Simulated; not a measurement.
# C₆H₁₈N₃Y: one molecule under many settings, part 2 of 2

Gaussian basis; the settings change from run to run. Earlier steps stand in the parts before.

### 9 SVWN5/def2-SVPD

This run has a grid of angular degree 47.

File in.yaml:

```yaml
crystal:
  periodic: [false, false, false]
  atoms:
    - {symbol: C, position_ang: [-0.171514, -3.164746, -0.905892]}
    - {symbol: N, position_ang: [-0.801191, -1.941270, -0.489527]}
    - {symbol: C, position_ang: [-2.236133, -2.075363, -0.508882]}
    - {symbol: Y, position_ang: [-0.015674, -0.022901, 0.108016]}
    - {symbol: N, position_ang: [-1.317186, 1.696589, 0.173029]}
    - {symbol: C, position_ang: [-2.676161, 1.905863, -0.246595]}
    - {symbol: C, position_ang: [-0.761826, 2.908143, 0.721658]}
    - {symbol: N, position_ang: [2.110521, 0.232076, 0.370820]}
    - {symbol: C, position_ang: [2.945619, 1.398380, 0.465935]}
    - {symbol: C, position_ang: [2.902391, -0.969046, 0.457251]}
    - {symbol: H, position_ang: [0.918478, -3.066500, -0.914403]}
    - {symbol: H, position_ang: [-0.475760, -3.464087, -1.922906]}
    - {symbol: H, position_ang: [-0.419383, -4.011799, -0.244089]}
    - {symbol: H, position_ang: [-2.629277, -2.303652, -1.513823]}
    - {symbol: H, position_ang: [-2.593197, -2.876659, 0.159621]}
    - {symbol: H, position_ang: [-2.727815, -1.150145, -0.177897]}
    - {symbol: H, position_ang: [-3.332804, 2.205297, 0.587705]}
    - {symbol: H, position_ang: [-3.100179, 0.996860, -0.684399]}
    - {symbol: H, position_ang: [-2.758717, 2.698955, -1.008579]}
    - {symbol: H, position_ang: [-0.740652, 3.735585, -0.007360]}
    - {symbol: H, position_ang: [-1.326873, 3.272053, 1.596154]}
    - {symbol: H, position_ang: [0.272574, 2.755775, 1.059456]}
    - {symbol: H, position_ang: [3.707881, 1.430336, -0.330519]}
    - {symbol: H, position_ang: [3.492176, 1.447648, 1.422840]}
    - {symbol: H, position_ang: [2.355637, 2.316157, 0.380455]}
    - {symbol: H, position_ang: [3.645746, -1.048584, -0.353693]}
    - {symbol: H, position_ang: [2.272264, -1.867263, 0.399988]}
    - {symbol: H, position_ang: [3.461095, -1.037711, 1.405665]}
basis:
  gaussian: {orbitals: def2-SVPD, final_grid: {core_spheres: 20, valence_spheres: 16, degree: 47}}
hamiltonian: {xc: {name: SVWN5}}
output: {forces: true}
```

On the command line:

```sh
dft run in.yaml --threads 4 --pin off --events-out ev --progress --plain --max-ram 66560MiB --backend cuda --devices 0, --max-vram 37GiB
```

What it wrote, shortened:

```text
Functional definition: SVWN5
  name "SVWN5"
  cite "Dirac, Proc. Camb. Phil. Soc. 26, 376 (1930) doi:10.1017/S0305004100016108"
  cite "Slater, Phys. Rev. 81, 385 (1951) doi:10.1103/PhysRev.81.385"
  cite "Vosko, Wilk & Nusair, Can. J. Phys. 58, 1200 (1980) doi:10.1139/p80-159"
[...]
2986 factors; their error is unknown
[...]
mean field -11922.16040764 eV, -438.1313138504 hartree, gradient 5.7e-5 eV, S^2 0.000000; 0 other end points of the search recorded, 0 dependent functions left out
[...]
reference -11922.16047587 eV, -438.1313163574 hartree; 43, 43 occupied and 315, 315 virtual orbitals, 2986 factors
Total energy: -11922.16047587 eV, -438.1313163574 hartree
Atom 0 at    -0.171514    -3.164746    -0.905892 Å, force    -0.289950     0.757427     0.287902 eV/Å
Atom 1 at    -0.801191    -1.941270    -0.489527 Å, force    -0.119666    -0.230688    -0.085046 eV/Å
[...]
Atom 18 at    -2.758717     2.698955    -1.008579 Å, force    -0.024208     0.399790    -0.373612 eV/Å
Atom 19 at    -0.740652     3.735585    -0.007360 Å, force    -0.012086     0.409775    -0.379171 eV/Å
Atom 20 at    -1.326873     3.272053     1.596154 Å, force    -0.293049     0.168197     0.437105 eV/Å
Atom 21 at     0.272574     2.755775     1.059456 Å, force     0.567614    -0.096946     0.154934 eV/Å
Atom 22 at     3.707881     1.430336    -0.330519 Å, force     0.375931    -0.002323    -0.399046 eV/Å
Atom 23 at     3.492176     1.447648     1.422840 Å, force     0.275432    -0.002837     0.474952 eV/Å
Atom 24 at     2.355637     2.316157     0.380455 Å, force    -0.330817     0.487683    -0.034228 eV/Å
Atom 25 at     3.645746    -1.048584    -0.353693 Å, force     0.379517    -0.014206    -0.409895 eV/Å
Atom 26 at     2.272264    -1.867263     0.399988 Å, force    -0.357128    -0.476677    -0.056706 eV/Å
Atom 27 at     3.461095    -1.037711     1.405665 Å, force     0.272727    -0.020295     0.481585 eV/Å
Dipole moment:    -0.013483    -0.019024     0.092277 e Å
```

Run time: 4 s. Hardware: 1 × H100 (card shared with other runs) with 4 threads of AMD EPYC 7R13, shared host; peak host memory 0.98 GiB.

Largest force 0.871 eV/Å, dipole 0.46 D.

### 10 HSE06/x2c-TZVPPall

Options: high accuracy.

in.yaml: that of step 9 with these lines changed.

```diff
@@ -32,4 +32,4 @@
 basis:
-  gaussian: {orbitals: def2-SVPD, final_grid: {core_spheres: 20, valence_spheres: 16, degree: 47}}
-hamiltonian: {xc: {name: SVWN5}}
-output: {forces: true}
+  gaussian: {orbitals: x2c-TZVPPall}
+hamiltonian: {xc: {name: HSE06}}
+accuracy: high
```

The command is unchanged.

What it wrote, shortened:

```text
Functional definition: HSE06
  name "HSE06"
  cite "Heyd, Scuseria & Ernzerhof, J. Chem. Phys. 118, 8207 (2003) doi:10.1063/1.1564060"
  cite "Krukau, Vydrov, Izmaylov & Scuseria, J. Chem. Phys. 125, 224106 (2006) doi:10.1063/1.2404663"
  cite "Heyd & Scuseria, J. Chem. Phys. 120, 7274 (2004) doi:10.1063/1.1668634"
  cite "Ernzerhof & Perdew, J. Chem. Phys. 109, 3313 (1998) doi:10.1063/1.476928"
  cite "Perdew, Burke & Ernzerhof, Phys. Rev. Lett. 77, 3865 (1996) doi:10.1103/PhysRevLett.77.3865"
  parent pbe
[...]
  # The whole range is PBE's own exchange, as in plane waves. The composition of these papers is wPBEh.
[...]
11261 factors; integrals over basis functions are off by at most 5.5e-7 eV
212 factors; integrals over basis functions are off by at most 1.5e-9 eV
[...]
mean field -103086.27378395 eV, -3788.3506871742 hartree, gradient 5.2e-8 eV, S^2 0.000000; 0 other end points of the search recorded, 0 dependent functions left out
reference -103086.27379260 eV, -3788.3506874920 hartree; 57, 57 occupied and 553, 553 virtual orbitals, 11261 factors
Total energy: -103086.27379260 eV, -3788.3506874920 hartree
Relativity: scalar
```

Wall time 19 s (1 × H100 (card shared with other runs) with 4 threads of AMD EPYC 7R13, shared host); peak host memory 3 GiB.

### 11 All runs side by side

| level | charge | multiplicity | geometry | functions | energy (eV) | time |
| --- | --- | --- | --- | --- | --- | --- |
| LC-wPBE/def2-SVP | 0 | 1 | relaxed | 247 | -12016.057 | 28 s |
| wB97X-V/def2-SVPD | 0 | 1 | relaxed | 358 | -12018.989 | 4.4 s |
| SVWN5/cc-pVTZ-DK | 0 | 1 | relaxed | 599 | -102891.594 | 6 s |
| B97M-V/def2-SVPD | 0 | 1 | relaxed | 358 | -12021.876 | 4.8 s |
| RPBE/def2-mTZVP | 0 | 1 | relaxed | 258 | -12034.485 | 3.9 s |
| PBE0-DH/def2-mTZVPP | 0 | 1 | relaxed | 309 | -12019.009 | 14 s |
| wPBEh/STO-3G | -1 | 2 | relaxed, point charge | 90 | -100604.739 | 3.6 s |
| SVWN5/def2-SVPD | 0 | 1 | relaxed | 358 | -11922.160 | 4 s |
| HSE06/x2c-TZVPPall | 0 | 1 | relaxed | 610 | -103086.274 | 19 s |

### 12 Results

What follows sums up all 2 parts.

| quantity | value |
| --- | --- |
| runs | 9 |
| quickest | wPBEh/STO-3G, 3.6 s |
| slowest | LC-wPBE/def2-SVP, 28 s |
| spread of total energies, same state and geometry | 91164.1 eV |
| dipole, same state and geometry | 0.45 to 0.53 D |

Run time spans a factor of 8, from wPBEh/STO-3G to LC-wPBE/def2-SVP. The jobs differ in tasks and options as well as level. Total energies at one charge and spin differ by 91164 eV between levels, so only differences within one level mean anything. Some of these runs are scalar-relativistic and others not, which shifts the totals of all-electron atoms past neon by eV; core potentials, where a basis has them, take the core out of the total altogether. At the PBE0-D4/def2-TZVP geometry and in the same state, runs without warnings or point charges leave forces up to 0.87 eV/Å (SVWN5/def2-SVPD). At that geometry and state the dipole changes by 17 % between the lowest and highest value.
